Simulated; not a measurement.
# CeTe3 (Ama2): the equilibrium volume

Aim: the volume at which the pressure of CeTe3 (Ama2) vanishes.

Computed with an electronic-structure code (DFT PBE, scalar-relativistic, plane waves, PAW, unless a step's input says otherwise).

5 further runs of the same task are left out: 2 that didn't finish, 3 set aside as unsound or not needed. Runs told in other sessions of the task aren't counted.

### 1 The system as given

The structure is orthorhombic, space group Ama2 (No. 40). Conventional cell: a = 4.399 Å, b = 26.059 Å, c = 4.388 Å, α = 90.00°, β = 90.00°, γ = 90.00°. Ce (site symmetry m) is surrounded by 9 Te at 3.23 to 3.39 Å. Around Te (site symmetry m) lie 4 Te at 3.10 to 3.11 Å and 2 Ce at 3.39 Å. Te (site symmetry m) is surrounded by 4 Te at 3.10 to 3.11 Å and 2 Ce at 3.38 to 3.39 Å. Around Te (site symmetry m) lie 5 Ce at 3.23 to 3.31 Å.

As a file:

```cif
data_structure
_symmetry_space_group_name_H-M 'Ama2'
_symmetry_Int_Tables_number 40
_cell_length_a 4.3995
_cell_length_b 26.0593
_cell_length_c 4.3877
_cell_angle_alpha 90.000
_cell_angle_beta 90.000
_cell_angle_gamma 90.000
_cell_volume 503.04
loop_
_atom_site_label
_atom_site_type_symbol
_atom_site_symmetry_multiplicity
_atom_site_Wyckoff_symbol
_atom_site_fract_x
_atom_site_fract_y
_atom_site_fract_z
_atom_site_occupancy
Ce1 Ce 4 b 0.75000 0.16891 0.92000 1
Te1 Te 4 b 0.25000 0.06971 0.92340 1
Te2 Te 4 b 0.25000 0.42998 0.92220 1
Te3 Te 4 b 0.75000 0.29583 0.91790 1
```

### 2 At the starting volume (PBE, 4×4×4 mesh)

input.yaml reads:

```yaml
crystal:
  lattice:
    - [4.39946786, 0.0, 0.0]
    - [0.0, 13.02964476, 2.19386449]
    - [0.0, -13.02964476, 2.19386449]
  atoms:
    - { symbol: Ce, position: [0.75, 0.08891, 0.75109] }
    - { symbol: Ce, position: [0.25, 0.75109, 0.08891] }
    - { symbol: Te, position: [0.25, 0.99311, 0.85369] }
    - { symbol: Te, position: [0.75, 0.85369, 0.99311] }
    - { symbol: Te, position: [0.25, 0.35218, 0.49222] }
    - { symbol: Te, position: [0.75, 0.49222, 0.35218] }
    - { symbol: Te, position: [0.75, 0.21373, 0.62207] }
    - { symbol: Te, position: [0.25, 0.62207, 0.21373] }
basis:
  ecutwfc: 420
kpoints:
  mp_grid: { grid: [4, 4, 4] }
hamiltonian:
  xc: pbe
scf:
  occupations: { method: gaussian, width: 0.1 }
output:
  forces: true
  stress: true
  eigenvalues: true
```

On the command line:

```bash
dft run input.yaml --threads 8 --pin off --max-ram 14336MiB --backend cpu --events-out ev --progress --plain --runs-dir out
```

What it wrote:

```text
Warning: RAYON_NUM_THREADS=8 ignored (pool sized by the plan → 8); use --threads N
basis.fft_grid_basis auto: the FFT boxes are laid along the combinations [[1, 0, 0], [0, 1, 1], [0, 0, 1]] of the cell's own vectors, 4.399, 4.388 and 13.213 Å long. The dense box has 30×30×90 points. Along the cell's own vectors, as sized, it would have 30×90×90, 3.00 times as many. Of the 4 symmetry operations that the crystal satisfies within crystal.symmetry.tolerance (time reversal apart; of a slab, those that keep its plane) the dense box along the cell's own vectors carries 4, and the one as laid loses 2 of those. basis.fft_grid_basis: typed keeps the cell's own vectors: state it where this run's energies or levels are differenced outside the engine with another run's, or held beside a run that keeps those vectors.
band count auto-derived: 79 (N_el = 120.0; filled up to band 60; 72 by the electrons, moments and atoms)
Engine: dft, aarch64-unknown-linux-gnu
Pseudopotentials: kind: paw
Pseudopotential: Ce, paw, valence charge 12, recommended cutoff 420 eV (normal), Ce.paw
Pseudopotential: Te, paw, valence charge 16, recommended cutoff 420 eV (normal), Te.paw
Functional definition: PBE
  parameter kappa = 0.804
  parameter beta = 0.06672455060314922
  exchange = pbe_x(kappa = kappa, mu = beta*pi^2/3)
  correlation = pbe_c(beta = beta)
Crystal: 8 atoms, lattice volume = 251.520 Å³
Basis set: ecut = 420 eV, 4975 PW (Γ), FFT grids on a1, a2+a3, a3, exchange–correlation on 60×60×180 points (8 copies of the dense FFT grid, shifted against one another)
Bands: 79, of which v1, the nominal top of the filled ones, is band 60 counted from 1 (59 counted from 0)
Symmetry: 4 space group operations
Space group: Ama2 (ITA 40), of the structure as read, at distance tolerance 6.3e-5 Å
k-points: 21 of 64 (time reversal used)
Non-local potential: Ce, projectors of the file, l = 0: 3, l = 1: 2, l = 2: 2, l = 3: 3
Non-local potential: Te, projectors of the file, l = 0: 2, l = 1: 2, l = 2: 2, l = 3: 2
PAW form: soft (Blöchl's): semilocal exchange-correlation on the pseudo side does not see the compensation charge
PAW one-centre angular grid: Ce, 590 points (default); XC on 64 Gauss nodes
PAW one-centre angular grid: Te, 590 points (default); XC on 64 Gauss nodes
Initial density: superposition of atomic densities (neutral atoms: chi_scale 0, normalization atom), corrected by the library's trained network
Initial wavefunctions: pseudopotential atomic-orbital guess
Functional: x = pbe(κ = 0.804, μ = 0.2195149727645171), c = pbe(β = 0.06672455060314922)
SCF iter   1: F=—  HF=-55038.573022 eV  |F-HF|=—  |Δ(HF+E_count)|=         —  Δρ=6.54e-3  dr2=2.66e-1  ethr=1.77e-3  ⟨swp⟩=6.1  Hψ=6364  notcnv=0
preconditioner: auto → Kerker (q_TF=auto, 2.412 Å⁻¹)  [metal: Δε(μ)=0.049 eV  Ē_g=5.719 eV  σ=0.100 eV  W_gap=0.27  n_scr=68 (ndim 8)  ℏωp=15.5 eV  f_vac=0.001  D(μ)=24.67/eV (n_scr^D=310)]
SCF iter   2: F=—  HF=-55038.578841 eV  |F-HF|=—  |Δ(HF+E_count)|=   5.82e-3  Δρ=3.24e-3  dr2=7.53e-2  ethr=2.22e-4  ⟨swp⟩=1.7  Hψ=1963  notcnv=0
SCF iter   3: F=—  HF=-55038.589928 eV  |F-HF|=—  |Δ(HF+E_count)|=   1.11e-2  Δρ=4.31e-3  dr2=6.07e-2  ethr=6.28e-5  ⟨swp⟩=1.5  Hψ=1640  notcnv=0
SCF iter   4: F=—  HF=-55038.581812 eV  |F-HF|=—  |Δ(HF+E_count)|=   8.12e-3  Δρ=7.40e-4  dr2=6.64e-3  ethr=5.06e-5  ⟨swp⟩=1.4  Hψ=1642  notcnv=0
SCF iter   5: F=—  HF=-55038.581393 eV  |F-HF|=—  |Δ(HF+E_count)|=   4.18e-4  Δρ=4.88e-4  dr2=3.54e-3  ethr=5.53e-6  ⟨swp⟩=1.2  Hψ=1622  notcnv=0
SCF iter   6: F=—  HF=-55038.580979 eV  |F-HF|=—  |Δ(HF+E_count)|=   4.15e-4  Δρ=2.65e-4  dr2=4.16e-4  ethr=2.95e-6  ⟨swp⟩=2.0  Hψ=1840  notcnv=0
SCF iter   7: F=—  HF=-55038.581096 eV  |F-HF|=—  |Δ(HF+E_count)|=   1.18e-4  Δρ=5.03e-4  dr2=3.56e-4  ethr=3.47e-7  ⟨swp⟩=2.3  Hψ=2139  notcnv=0
SCF iter   8: F=—  HF=-55038.580997 eV  |F-HF|=—  |Δ(HF+E_count)|=   9.90e-5  Δρ=8.99e-5  dr2=2.56e-5  ethr=2.97e-7  ⟨swp⟩=1.2  Hψ=1621  notcnv=0
SCF iter   9: F=—  HF=-55038.581101 eV  |F-HF|=—  |Δ(HF+E_count)|=   1.04e-4  Δρ=3.28e-5  dr2=3.23e-6  ethr=2.14e-8  ⟨swp⟩=2.0  Hψ=2034  notcnv=0  defer=22
SCF iter  10: F=—  HF=-55038.581102 eV  |F-HF|=—  |Δ(HF+E_count)|=   1.47e-6  Δρ=3.71e-5  dr2=1.85e-6  ethr=2.69e-9  ⟨swp⟩=2.0  Hψ=2238  notcnv=0  defer=22
SCF iter  11: F=—  HF=-55038.581102 eV  |F-HF|=—  |Δ(HF+E_count)|=   6.41e-7  Δρ=1.25e-5  dr2=4.65e-7  ethr=1.54e-9  ⟨swp⟩=2.0  Hψ=1882  notcnv=0  defer=22
SCF iter  12: F=-55038.581102 eV  HF=-55038.581102 eV  |F-HF|=2.98e-8  |Δ(HF+E_count)|=   7.86e-8  Δρ=4.53e-6  dr2=8.03e-8  ethr=8.33e-11  ⟨swp⟩=8.6  Hψ=7361  notcnv=0
SCF 1 converged in 12 iterations: F = -55038.581102 eV  dr2 = 8.03e-8
SCF converged after 12 iterations
Free energy (F): -55038.581102 eV
Harris-Foulkes:  -55038.581102 eV  (|F-HF|=2.98e-8)
Internal energy: -55038.469647 eV  (E = F + TS)
E sigma→0 (E₀):  -55038.525374 eV
Entropy (-TS):   -0.111454 eV (-13.932 meV/atom)
Fermi energy:    10.838984 eV
--- Per-component energies (eV) ---
  E_band       = -1489.957843
  E_kinetic    = 1819.259492
  E_local      = -8027.975053  (includes V_loc(G=0)·N_el)
  E_nonlocal   = -1938.415659
  E_hartree    = 4993.730339
  E_xc         = -1191.408750
  E_vxc        = -1119.407134  (∫ρ·V_xc dr)
  E_paw        = -38933.727233  (= ΣΔE_a)
  E_vpaw       = -2210.874407  (= ΣTr[D̂ρ^β])
  E_aug_tail   = -0.001126  (compensation charges beyond the density's cutoff)
  E_ewald      = -11759.931658
  E_smearing   = -0.111454  (= −TS)
  E_closure    = -0.000000  (closes the sum)
  Σ components = -55038.581102   (vs F -55038.581102, Δ=0.00e0)
--- Forces (eV/Å), atoms counted from 1 ---
  atom   1  Ce     0.00000000    -0.41790684    -0.02156366
  atom   2  Ce     0.00000000     0.41790684    -0.02156366
  atom   3  Te     0.00000000     0.36115278    -0.03498206
  atom   4  Te     0.00000000    -0.36115278    -0.03498206
  atom   5  Te     0.00000000    -0.34064345     0.01835635
  atom   6  Te     0.00000000     0.34064345     0.01835635
  atom   7  Te     0.00000000     0.02956301     0.03818956
  atom   8  Te     0.00000000    -0.02956301     0.03818956
  max |Σ_I F_I| component: 3.61e-7 eV/Å
--- Stress (GPa, compression-positive) ---
        0.435016      -0.000000       0.000000
       -0.000000      -1.347233      -0.000000
        0.000000      -0.000000       0.517918
  P = ⅓ Tr σ = -0.1314 GPa (-1.314 kbar)
--- Band table (eV; the first three rows and the last of 21) ---
  k-point 0: bands = ["-26.4857", "-26.4855", "-26.4499", "-26.4499", "-26.4038", "-26.4037", "-26.3595", "-26.3595", "-26.2918", "-26.2908", "-26.2896", "-26.2886", "-26.2683", "-26.2680", "-26.2677", "-26.2674", "-26.2541", "-26.2534", "-26.2071", "-26.2071", "-25.7562", "-25.7535", "-25.7417", "-25.7403", "-25.7356", "-25.7326", "-25.7325", "-25.7316", "-25.7293", "-25.7293", "-24.1474", "-24.1431", "-7.1127", "-7.0337", "-6.9088", "-6.9061", "-6.8989", "-6.8962", "-2.4078", "-2.0950", "-0.6019", "0.0941", "1.9538", "1.9557", "6.1429", "6.5452", "6.5743", "6.8062", "6.8276", "7.3875", "7.4765", "8.4153", "8.4372", "9.4537", "9.5445", "9.6172", "9.6312", "10.0733", "10.7340", "10.9180", "10.9244", "10.9626", "10.9651", "11.0061", "11.0329", "11.0702", "11.0789", "11.1197", "11.1838", "11.1968", "11.4752", "11.4800", "12.1729", "12.4718", "12.4906", "12.7029", "12.7386", "12.7459", "12.7746"]
  k-point 1: bands = ["-26.4675", "-26.4674", "-26.4428", "-26.4428", "-26.4100", "-26.4099", "-26.3783", "-26.3783", "-26.2891", "-26.2882", "-26.2866", "-26.2858", "-26.2714", "-26.2711", "-26.2707", "-26.2701", "-26.2472", "-26.2466", "-26.2136", "-26.2135", "-25.7561", "-25.7542", "-25.7411", "-25.7401", "-25.7346", "-25.7322", "-25.7320", "-25.7315", "-25.7302", "-25.7297", "-24.1428", "-24.1397", "-7.0870", "-7.0446", "-7.0126", "-7.0044", "-6.8918", "-6.8848", "-1.9806", "-1.6955", "-0.3105", "0.2353", "0.8880", "1.0139", "6.4189", "6.8598", "7.0567", "7.3086", "7.3154", "7.4946", "7.7786", "8.2185", "8.2617", "8.5991", "8.9110", "9.2980", "9.5807", "9.9231", "10.6980", "10.8048", "10.8098", "10.8846", "10.9295", "10.9584", "11.0147", "11.0575", "11.0672", "11.0969", "11.1024", "11.1821", "11.2164", "11.2584", "11.3713", "11.4740", "11.5302", "11.6539", "12.4685", "12.6058", "12.6404"]
  k-point 2: bands = ["-26.4282", "-26.4282", "-26.4256", "-26.4255", "-26.4237", "-26.4237", "-26.4209", "-26.4208", "-26.2852", "-26.2843", "-26.2799", "-26.2797", "-26.2783", "-26.2780", "-26.2747", "-26.2739", "-26.2337", "-26.2334", "-26.2266", "-26.2263", "-25.7555", "-25.7555", "-25.7402", "-25.7402", "-25.7325", "-25.7325", "-25.7315", "-25.7315", "-25.7308", "-25.7308", "-24.1372", "-24.1372", "-7.1506", "-7.1505", "-7.0168", "-7.0166", "-6.8726", "-6.8726", "-0.8067", "-0.7777", "-0.5763", "-0.5465", "0.1863", "0.1877", "6.5368", "6.6272", "7.5086", "7.8529", "8.0764", "8.1027", "8.3957", "8.4455", "8.5563", "8.6179", "8.9240", "8.9403", "9.0030", "9.1618", "9.3101", "9.4490", "9.6337", "9.8032", "10.9367", "10.9376", "11.0397", "11.0431", "11.0563", "11.0587", "11.0957", "11.1012", "11.1211", "11.1301", "11.1480", "11.1887", "11.2601", "11.2996", "13.0735", "13.1929", "13.1962"]
  k-point 20: bands = ["-26.4281", "-26.4281", "-26.4254", "-26.4254", "-26.4238", "-26.4238", "-26.4210", "-26.4210", "-26.2853", "-26.2853", "-26.2796", "-26.2796", "-26.2775", "-26.2775", "-26.2745", "-26.2745", "-26.2335", "-26.2335", "-26.2266", "-26.2266", "-25.7555", "-25.7555", "-25.7402", "-25.7402", "-25.7326", "-25.7326", "-25.7316", "-25.7316", "-25.7307", "-25.7307", "-24.1374", "-24.1374", "-7.1493", "-7.1493", "-7.0176", "-7.0176", "-6.8706", "-6.8706", "-0.7974", "-0.7974", "-0.5675", "-0.5675", "0.1852", "0.1852", "6.5306", "6.5306", "7.8918", "7.8918", "8.1199", "8.1199", "8.3163", "8.3163", "8.4768", "8.4768", "8.9050", "8.9050", "9.0928", "9.0928", "9.4475", "9.4475", "9.7820", "9.7820", "10.9373", "10.9373", "11.0397", "11.0397", "11.0571", "11.0571", "11.0969", "11.0969", "11.1429", "11.1429", "11.1448", "11.1448", "11.3013", "11.3013", "13.1250", "13.1250", "13.3757"]
```

It took 5.4 s on 8 threads of Arm Neoverse V2, shared host; peak memory 1.1 GiB.

Read off: volume 31.440 Å³/atom, pressure -0.13 GPa, metallic.

(Part 1 of 2 ends here.)
